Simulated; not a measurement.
# CaCl2: a jump into a vacancy on the Ca sites, part 2 of 3

The task, for CaCl2: estimate the barrier for vacancy migration on the Ca sites.

DFT PBEsol, scalar-relativistic, plane waves, PAW. The steps go on from the part before.

**6. Half-way on the straight line, unrelaxed**

File input.yaml:

```yaml
crystal:
  lattice:
    - [6.3433174835, -6.3433174835, 0.0]
    - [-6.3433174835, -6.3433174835, 0.0]
    - [0.0, 6.3433174835, -8.2712634154]
  atoms:
    - { symbol: Ca, position: [0.5000004182, 1.0000004182, 1.0000008365] }
    - { symbol: Ca, position: [0.1289337633, 0.6289337633, 0.2578675266] }
    - { symbol: Ca, position: [0.8710658185, 0.3710658185, 0.742131637] }
    - { symbol: Ca, position: [6.65e-08, 1.0000000665, 1.33e-07] }
    - { symbol: Ca, position: [0.7549835609, 0.7549835609, 0.5099671217] }
    - { symbol: Ca, position: [0.5000002914, 0.5000002914, 5.828e-07] }
    - { symbol: Ca, position: [0.2450160812, 0.2450160812, 0.4900321624] }
    - { symbol: Cl, position: [0.5000003848, 0.7913644438, 7.695e-07] }
    - { symbol: Cl, position: [0.2467830836, 0.5460059822, 0.4935661673] }
    - { symbol: Cl, position: [-1.122e-07, 0.3070812646, -2.244e-07] }
    - { symbol: Cl, position: [0.7532166438, 0.052439181, 0.5064332876] }
    - { symbol: Cl, position: [0.926971923, 0.1230671789, 0.2461343579] }
    - { symbol: Cl, position: [0.6808376625, 0.8769327029, 0.7538654058] }
    - { symbol: Cl, position: [0.429731213, 0.6269328211, 0.2538656421] }
    - { symbol: Cl, position: [0.1758658879, 0.3730672971, 0.7461345942] }
    - { symbol: Cl, position: [0.5000003848, 0.2086363257, 7.695e-07] }
    - { symbol: Cl, position: [0.2467830836, 0.947560185, 0.4935661673] }
    - { symbol: Cl, position: [-1.122e-07, 0.692918511, -2.244e-07] }
    - { symbol: Cl, position: [0.7532166438, 0.4539941066, 0.5064332876] }
    - { symbol: Cl, position: [0.3191624349, 0.1230671789, 0.2461343579] }
    - { symbol: Cl, position: [0.0730277433, 0.8769327029, 0.7538654058] }
    - { symbol: Cl, position: [0.8241344291, 0.6269328211, 0.2538656421] }
    - { symbol: Cl, position: [0.5702687063, 0.3730672971, 0.7461345942] }
total_charge: -2
basis:
  ecutwfc: 420
kpoints:
  mp_grid: { grid: [4, 4, 4] }
hamiltonian:
  xc: pbesol
scf:
  occupations: { method: gaussian, width: 0.05 }
output:
  forces: true
  stress: true
  eigenvalues: true
  write_density: true
  write_potential: true
  elf: true
  volumetric_format: npy
```

The run is started by

```console
dft run input.yaml --threads 4 --pin off --max-ram 9216MiB --backend cpu --events-out ev --progress --plain --runs-dir out
```

The log of the run:

```text
Warning: the atoms were moved onto the symmetric positions of the space group found under crystal.symmetry.tolerance 1.0e-5 (fractional; no operation is sought that the atoms, as they stand in a round, miss by more than twice it, and no atom is moved by as much as it), and the run uses the moved positions. Before a round's move an operation carried an atom to 1.38e-5 Å from where it should land, the largest such distance. Atom 0 (counting from 0) moved farthest, by 6.92e-6 Å; the longest move in fractions of the cell, of whichever atom, is 0.10 of the tolerance, in 1 round. To run the atoms as typed, lower crystal.symmetry.tolerance until the operations that they miss are no longer found, or set crystal.symmetry.detect: false (a key that needs symmetry detection or time reversal refuses this as the deck is read). The positions used, in the order of the run's atom list: position: [0.5, 1.0, 1.0]; position: [0.1289339724, 0.6289339724, 0.2578679448]; position: [0.8710660276, 0.3710660276, 0.7421320551999999]; position: [4.760810884024859e-17, 1.0, -1.3261386050229741e-17]; position: [0.754983739825, 0.7549837398250001, 0.50996747965]; position: [0.5, 0.5, -3.740899835724936e-17]; position: [0.24501626017500003, 0.24501626017500008, 0.49003252035]; position: [0.5, 0.79136405905, -5.2936171071604754e-17]; position: [0.246783219925, 0.5460059378250001, 0.49356643985000004]; position: [-7.294016437510534e-17, 0.3070813768, 2.6214743275234536e-17]; position: [0.7532167800749999, 0.052439497975, 0.50643356015]; position: [0.92697208985, 0.12306723802500004, 0.24613447604999997]; position: [0.6808376138000001, 0.876932761975, 0.7538655239500001]; position: [0.42973125335, 0.626932761975, 0.25386552395000006]; position: [0.1758657294, 0.37306723802499997, 0.7461344760499999]; position: [0.5, 0.20863594095000002, -5.2936171071604754e-17]; position: [0.246783219925, 0.9475605020250001, 0.49356643985000004]; position: [-7.294016437510534e-17, 0.6929186232000001, 2.6214743275234536e-17]; position: [0.7532167800749999, 0.45399406217500005, 0.50643356015]; position: [0.3191623862, 0.12306723802500004, 0.24613447604999997]; position: [0.07302791015000003, 0.876932761975, 0.7538655239500001]; position: [0.8241342706, 0.626932761975, 0.25386552395000006]; position: [0.57026874665, 0.37306723802499997, 0.7461344760499999];
Warning: RAYON_NUM_THREADS=4 ignored (pool sized by the plan → 4); use --threads N
Engine: dft, x86_64-unknown-linux-gnu
Pseudopotentials: kind: paw
Pseudopotential: Ca, paw, valence charge 10, recommended cutoff 420 eV (normal), Ca.paw
Pseudopotential: Cl, paw, valence charge 7, recommended cutoff 420 eV (normal), Cl.paw
Functional definition: PBEsol
  exchange = pbesol_x
  correlation = pbesol_c
Crystal: 23 atoms, lattice volume = 665.633 Å³
Basis set: ecut = 420 eV, 13039 PW (Γ), exchange–correlation on 120×120×144 points (8 copies of the dense FFT grid, shifted against one another)
Bands: 115, of which v1, the nominal top of the filled ones, is band 92 counted from 1 (91 counted from 0)
Symmetry: 8 space group operations
Space group: Immm (ITA 71), of the structure as read, at distance tolerance 8.7e-5 Å
k-points: 18 of 64
Non-local potential: Ca, projectors of the file, l = 0: 3, l = 1: 2, l = 2: 2
Non-local potential: Cl, projectors of the file, l = 0: 2, l = 1: 2, l = 2: 2
PAW form: soft (Blöchl's): semilocal exchange-correlation on the pseudo side does not see the compensation charge
PAW frozen core: Ca, regenerated for the run's functional, and the local potential with it (the file was generated under x = pbe(κ = 0.804, μ = 0.2195149727645171), c = pbe(β = 0.06672455060314922))
PAW frozen core: Cl, regenerated for the run's functional, and the local potential with it (the file was generated under x = pbe(κ = 0.804, μ = 0.2195149727645171), c = pbe(β = 0.06672455060314922))
PAW one-centre angular grid: Ca, 110 points (default); XC on 64 Gauss nodes
PAW one-centre angular grid: Cl, 110 points (default); XC on 64 Gauss nodes
Initial density: superposition of atomic densities (neutral atoms scaled as one to the charged cell's electrons: chi_scale 0, normalization atom), corrected by the library's trained network
Initial wavefunctions: pseudopotential atomic-orbital guess
Functional: x = pbesol(κ = 0.804, μ = 0.12345679012345678), c = pbesol(β = 0.046)
SCF iter   1: F=—  HF=-29566.060571 eV  |F-HF|=—  |Δ(HF+E_count)|=         —  Δρ=1.26e-2  dr2=1.60e0  ethr=1.77e-3  ⟨swp⟩=10.8  Hψ=12897  notcnv=0  defer=34
preconditioner: auto → Resta (q_TF=auto, 2.202 Å⁻¹)  ε∞=2.8  [insulator: Δε(μ)=4.197 eV  Ē_g=14.012 eV  σ=0.050 eV  W_gap=1.00  n_scr=120 (ndim 8)  ℏωp=18.7 eV  f_vac=0.104  D(μ)=0.00/eV (n_scr^D=0)  ε∞_Penn≈2.8]
SCF iter   2: F=—  HF=-29565.463865 eV  |F-HF|=—  |Δ(HF+E_count)|=   5.97e-1  Δρ=4.59e-3  dr2=2.70e-1  ethr=8.68e-4  ⟨swp⟩=3.0  Hψ=4458  notcnv=0  defer=330
SCF iter   3: F=—  HF=-29565.355771 eV  |F-HF|=—  |Δ(HF+E_count)|=   1.08e-1  Δρ=1.17e-3  dr2=1.68e-2  ethr=1.47e-4  ⟨swp⟩=3.3  Hψ=3564  notcnv=0  defer=330
SCF iter   4: F=—  HF=-29565.354194 eV  |F-HF|=—  |Δ(HF+E_count)|=   1.58e-3  Δρ=4.07e-4  dr2=2.03e-3  ethr=9.15e-6  ⟨swp⟩=2.0  Hψ=3380  notcnv=0  defer=331
SCF iter   5: F=—  HF=-29565.354539 eV  |F-HF|=—  |Δ(HF+E_count)|=   3.44e-4  Δρ=1.16e-4  dr2=1.27e-4  ethr=1.10e-6  ⟨swp⟩=2.0  Hψ=3244  notcnv=0  defer=331
SCF iter   6: F=—  HF=-29565.354754 eV  |F-HF|=—  |Δ(HF+E_count)|=   2.15e-4  Δρ=3.86e-5  dr2=1.52e-5  ethr=6.92e-8  ⟨swp⟩=2.0  Hψ=2927  notcnv=0  defer=331
SCF iter   7: F=—  HF=-29565.355053 eV  |F-HF|=—  |Δ(HF+E_count)|=   2.99e-4  Δρ=8.30e-6  dr2=6.23e-7  ethr=8.27e-9  ⟨swp⟩=2.0  Hψ=3336  notcnv=0  defer=331
SCF iter   8: F=-29565.355055 eV  HF=-29565.355055 eV  |F-HF|=2.68e-8  |Δ(HF+E_count)|=   1.57e-6  Δρ=2.64e-6  dr2=5.63e-8  ethr=5.43e-11  ⟨swp⟩=20.1  Hψ=18582  notcnv=0
SCF 1 converged in 8 iterations: F = -29565.355055 eV  dr2 = 5.63e-8
SCF converged after 8 iterations
Free energy (F): -29565.355055 eV
Harris-Foulkes:  -29565.355055 eV  (|F-HF|=2.68e-8)
Internal energy: -29565.355055 eV  (E = F + TS)
E sigma→0 (E₀):  -29565.355055 eV
Fermi energy:    3.920211 eV
--- Per-component energies (eV) ---
  E_band       = -1628.186196
  E_kinetic    = 4571.998613
  E_local      = -11076.663611  (includes V_loc(G=0)·N_el)
  E_nonlocal   = 921.924802
  E_hartree    = 3768.221726
  E_xc         = -2672.269193
  E_vxc        = -3167.736798  (∫ρ·V_xc dr)
  E_paw        = -16130.335168  (= ΣΔE_a)
  E_vpaw       = -414.151600  (= ΣTr[D̂ρ^β])
  E_aug_tail   = 0.001457  (compensation charges beyond the density's cutoff)
  E_ewald      = -8950.320155
  E_core_change = 2.086474  (= ΣΔE_core)
  E_smearing   = -0.000000  (= −TS)
  E_closure    = 0.000000  (closes the sum)
  E_deformation_potential = -19.691561  (in the stress; not in F)
  Σ components = -29565.355055   (vs F -29565.355055, Δ=0.00e0)
--- Forces (eV/Å), atoms counted from 1 ---
  atom   1  Ca    -0.00000000     0.00000000     0.00000000
  atom   2  Ca     0.00000000     0.00000000    -0.35004926
  atom   3  Ca    -0.00000000    -0.00000000     0.35004926
  atom   4  Ca     0.00000000    -0.00000000     0.00000000
  atom   5  Ca     0.00000000     0.00000000    -0.09982092
  atom   6  Ca    -0.00000000    -0.00000000     0.00000000
  atom   7  Ca    -0.00000000     0.00000000     0.09982092
  atom   8  Cl    11.72910763    11.72910763     0.00000000
  atom   9  Cl     0.07891354     0.07891354     0.08128654
  atom  10  Cl     0.01346775     0.01346775    -0.00000000
  atom  11  Cl     0.07891354     0.07891354    -0.08128654
  atom  12  Cl    -0.23042423     0.23042423     0.42815521
  atom  13  Cl    -0.23042423     0.23042423    -0.42815521
  atom  14  Cl     0.09373861    -0.09373861     0.20170884
  atom  15  Cl     0.09373861    -0.09373861    -0.20170884
  atom  16  Cl   -11.72910763   -11.72910763    -0.00000000
  atom  17  Cl    -0.07891354    -0.07891354     0.08128654
  atom  18  Cl    -0.01346775    -0.01346775     0.00000000
  atom  19  Cl    -0.07891354    -0.07891354    -0.08128654
  atom  20  Cl     0.23042423    -0.23042423     0.42815521
  atom  21  Cl     0.23042423    -0.23042423    -0.42815521
  atom  22  Cl    -0.09373861     0.09373861     0.20170884
  atom  23  Cl    -0.09373861     0.09373861    -0.20170884
  max |Σ_I F_I| component: 4.33e-15 eV/Å
--- Stress (GPa, compression-positive) ---
        7.051233       8.102566       0.000000
        8.102566       7.051233       0.000000
        0.000000       0.000000      -2.039074
  P = ⅓ Tr σ = 4.0211 GPa (40.211 kbar)
--- Band table (eV; the first three rows and the last of 18) ---
  k-point 0: bands = ["-37.1617", "-36.8714", "-36.8703", "-36.8152", "-36.7225", "-36.7224", "-36.5888", "-20.5401", "-18.3365", "-18.3188", "-18.3130", "-18.0416", "-18.0415", "-18.0360", "-18.0188", "-17.9923", "-17.9888", "-17.9747", "-17.9716", "-17.9699", "-17.8966", "-17.8838", "-17.8805", "-17.8656", "-17.8232", "-17.8231", "-17.4625", "-17.4591", "-12.7227", "-11.9558", "-11.7722", "-11.7719", "-11.6515", "-11.6390", "-11.6168", "-11.2971", "-11.1607", "-11.1393", "-11.0880", "-10.8158", "-10.8008", "-10.6578", "-10.6375", "-10.5533", "-2.1673", "-1.5330", "-1.5060", "-1.4634", "-1.2426", "-1.1265", "-0.9390", "-0.7742", "-0.6593", "-0.6066", "-0.5440", "-0.5357", "-0.5220", "-0.4388", "-0.4309", "-0.3260", "-0.2722", "-0.1670", "-0.0592", "-0.0584", "-0.0486", "0.0025", "0.0795", "0.1403", "0.2002", "0.2286", "0.2464", "0.2568", "0.3896", "0.4266", "0.4272", "0.5373", "0.6088", "0.6092", "0.7517", "0.7523", "0.8117", "0.8439", "0.9354", "0.9529", "1.1272", "1.1511", "1.3246", "1.3607", "1.4252", "1.4822", "1.5359", "1.8161", "6.0244", "6.4669", "6.6151", "6.6320", "7.1597", "7.2662", "7.4239", "7.4956", "7.5237", "7.5381", "7.5794", "7.6083", "7.6285", "7.6349", "7.6379", "7.7463", "7.7741", "7.8255", "7.8314", "7.9474", "8.3099", "8.3254", "8.4316"]
  k-point 1: bands = ["-37.1617", "-36.8714", "-36.8703", "-36.8152", "-36.7225", "-36.7224", "-36.5888", "-20.5401", "-18.3365", "-18.3188", "-18.3130", "-18.0418", "-18.0413", "-18.0360", "-18.0189", "-17.9921", "-17.9888", "-17.9747", "-17.9715", "-17.9707", "-17.8937", "-17.8835", "-17.8808", "-17.8676", "-17.8233", "-17.8230", "-17.4625", "-17.4591", "-12.7222", "-11.9422", "-11.7866", "-11.7761", "-11.6519", "-11.6390", "-11.6164", "-11.2888", "-11.1707", "-11.1382", "-11.0892", "-10.8123", "-10.7978", "-10.6590", "-10.6363", "-10.5533", "-2.1656", "-1.5028", "-1.5010", "-1.4747", "-1.2909", "-1.1322", "-0.9449", "-0.7889", "-0.7574", "-0.5548", "-0.5526", "-0.4910", "-0.4862", "-0.4437", "-0.3879", "-0.2327", "-0.2293", "-0.1669", "-0.0916", "-0.0850", "-0.0408", "0.0234", "0.0891", "0.0922", "0.1372", "0.1569", "0.1962", "0.2239", "0.4166", "0.4539", "0.4812", "0.5510", "0.6045", "0.6361", "0.7180", "0.7961", "0.8094", "0.8936", "0.9514", "0.9627", "1.0337", "1.2034", "1.3241", "1.3460", "1.3950", "1.4642", "1.5340", "1.8117", "6.1691", "6.5908", "6.6262", "6.6550", "6.9275", "7.2356", "7.3954", "7.4530", "7.4949", "7.5290", "7.5456", "7.5571", "7.5977", "7.7094", "7.7527", "7.7570", "7.8056", "7.8366", "7.8531", "8.0587", "8.1768", "8.2436", "8.3739"]
  k-point 2: bands = ["-37.1617", "-36.8714", "-36.8703", "-36.8152", "-36.7225", "-36.7224", "-36.5888", "-20.5401", "-18.3365", "-18.3188", "-18.3130", "-18.0419", "-18.0412", "-18.0360", "-18.0190", "-17.9920", "-17.9888", "-17.9748", "-17.9715", "-17.9698", "-17.8967", "-17.8837", "-17.8806", "-17.8656", "-17.8234", "-17.8230", "-17.4625", "-17.4591", "-12.7218", "-11.9273", "-11.7924", "-11.7897", "-11.6525", "-11.6390", "-11.6159", "-11.2825", "-11.1789", "-11.1371", "-11.0904", "-10.8082", "-10.7955", "-10.6600", "-10.6354", "-10.5533", "-2.1642", "-1.4959", "-1.4853", "-1.4592", "-1.3483", "-1.1395", "-0.9487", "-0.8642", "-0.7654", "-0.5566", "-0.5544", "-0.5078", "-0.3912", "-0.3849", "-0.2602", "-0.1352", "-0.1287", "-0.1199", "-0.1156", "-0.1020", "-0.1018", "-0.0652", "-0.0287", "-0.0168", "0.0298", "0.1497", "0.1857", "0.2515", "0.4904", "0.5130", "0.5199", "0.5337", "0.5538", "0.6850", "0.7009", "0.7893", "0.8298", "0.8388", "0.9544", "0.9744", "1.0690", "1.2497", "1.3235", "1.3329", "1.3555", "1.4423", "1.5318", "1.8073", "6.2833", "6.5670", "6.6202", "6.7547", "6.9107", "7.2167", "7.3878", "7.3958", "7.4205", "7.4513", "7.4953", "7.5537", "7.6839", "7.7677", "7.7797", "7.7872", "7.7886", "7.9121", "7.9424", "8.1101", "8.2242", "8.2293", "8.2342"]
  k-point 17: bands = ["-37.1617", "-36.8714", "-36.8703", "-36.8152", "-36.7225", "-36.7224", "-36.5888", "-20.5354", "-18.3517", "-18.3174", "-18.3145", "-18.0439", "-18.0435", "-18.0394", "-18.0064", "-17.9910", "-17.9902", "-17.9794", "-17.9712", "-17.9693", "-17.8925", "-17.8848", "-17.8821", "-17.8666", "-17.8237", "-17.8235", "-17.4626", "-17.4596", "-12.6020", "-11.8291", "-11.8117", "-11.7321", "-11.7230", "-11.6998", "-11.6450", "-11.2797", "-11.1667", "-11.1423", "-11.0994", "-10.7307", "-10.7293", "-10.7245", "-10.7244", "-10.6990", "-1.7241", "-1.4280", "-1.4073", "-1.1381", "-1.1080", "-0.9709", "-0.9395", "-0.8823", "-0.8494", "-0.7512", "-0.6728", "-0.4861", "-0.4749", "-0.3608", "-0.3580", "-0.3228", "-0.2815", "-0.1704", "-0.1624", "-0.0984", "-0.0742", "0.0026", "0.0260", "0.0876", "0.1022", "0.1966", "0.2277", "0.3118", "0.3703", "0.4005", "0.4021", "0.5508", "0.5581", "0.6372", "0.6938", "0.7433", "0.7530", "0.7762", "0.8269", "1.0963", "1.1503", "1.1658", "1.1929", "1.2474", "1.3366", "1.3372", "1.3528", "1.3669", "6.4920", "6.9575", "6.9748", "7.0131", "7.1510", "7.1893", "7.3412", "7.4095", "7.4281", "7.5269", "7.5843", "7.6124", "7.6417", "7.6999", "7.8262", "7.8495", "7.9944", "8.0120", "8.0294", "8.0573", "8.1452", "8.1569", "8.1974"]
```

Run time: 22 s. Hardware: 4 threads of Intel Xeon Platinum 8488C (Sapphire Rapids), shared host; peak memory 2.2 GiB.

Density in a lattice plane of the grid's cell (edges 8.97 and 8.97 Å, at 0.000 of the third edge), which holds Ca and Cl.

Values in e/Å³, 12 rows by 12 columns:
```
1.54 0.27 0.03 0.02 0.03 0.41 1.88 0.41 0.03 0.02 0.03 0.27
0.29 0.12 0.02 0.01 0.07 1.05 1.55 1.05 0.07 0.01 0.02 0.12
1.72 0.77 0.06 0.01 0.06 0.94 1.49 0.94 0.06 0.01 0.06 0.77
0.64 1.13 0.08 0.01 0.02 0.18 0.45 0.18 0.02 0.01 0.08 1.13
0.61 0.24 0.03 0.01 0.02 0.27 1.51 0.27 0.02 0.01 0.03 0.24
0.08 0.05 0.02 0.02 0.04 1.46 6.72 1.46 0.04 0.02 0.02 0.05
0.61 0.24 0.03 0.01 0.02 0.27 1.51 0.27 0.02 0.01 0.03 0.24
0.64 1.13 0.08 0.01 0.02 0.18 0.45 0.18 0.02 0.01 0.08 1.13
1.72 0.77 0.06 0.01 0.06 0.94 1.49 0.94 0.06 0.01 0.06 0.77
0.29 0.12 0.02 0.01 0.07 1.05 1.55 1.05 0.07 0.01 0.02 0.12
1.54 0.27 0.03 0.02 0.03 0.41 1.88 0.41 0.03 0.02 0.03 0.27
6.93 1.51 0.05 0.03 0.03 1.56 6.89 1.56 0.03 0.03 0.05 1.51
```
Columns run along the first of these edges and rows up along the second, over one cell in 12 and 12 even steps from the bottom left corner. Atoms in the plane (fractional): Ca at (0.50, 1.00), Ca at (1.00, 1.00), Ca at (0.50, 0.50), Cl at (0.50, 0.79), Cl at (1.00, 0.31), Cl at (0.50, 0.21), Cl at (1.00, 0.69).

ELF in the same plane.

Ten even steps from ' ' (0.00) to '@' (0.90):
```
@@@@##..            **%%%%%%**            ..##@@
**==..            ..::--==--::..            ..==
::::..          --%%@@@@%%@@@@%%--          ..::
@@@@%%++..      ++%%@@##::##@@%%++      ..++%%@@
%%@@@@%%==      ==%%@@%%##%%@@%%==      ==%%@@@@
::##@@@@++..    ..**%%@@@@@@%%**..    ..++@@@@##
**%%@@%%==        ..--======--..        ==%%@@%%
@@@@%%**..            --++--            ..**%%@@
++++--..            ##@@@@@@##            ..--++
                  ::%%@@%%@@%%::                
++++--..            ##@@@@@@##            ..--++
@@@@%%**..            --++--            ..**%%@@
**%%@@%%==        ..--======--..        ==%%@@%%
::##@@@@++..    ..**%%@@@@@@%%**..    ..++@@@@##
%%@@@@%%==      ==%%@@%%##%%@@%%==      ==%%@@@@
@@@@%%++..      ++%%@@##::##@@%%++      ..++%%@@
::::..          --%%@@@@%%@@@@%%--          ..::
**==..            ..::--==--::..            ..==
@@@@##..            **%%%%%%**            ..##@@
%%@@%%::          --@@@@%%@@@@--          ::%%@@
```
Columns run along the first of these edges and rows up along the second, over one cell in 24 and 20 even steps from the bottom left corner. Atoms in the plane (fractional): Ca at (0.50, 1.00), Ca at (1.00, 1.00), Ca at (0.50, 0.50), Cl at (0.50, 0.79), Cl at (1.00, 0.31), Cl at (0.50, 0.21), Cl at (1.00, 0.69).

Both are smooth fields of the valence electrons: close to the nuclei they are not physical.

Outside the cores ELF peaks at 0.90 on the Cl–Ca line, 0.9 Å from Cl; 0.90 beside Cl, off the lines to its neighbours, 0.8 Å from Cl; 0.89 in the shell around Cl, 0.8 Å from Cl.

(Part 2 of 3 ends here.)
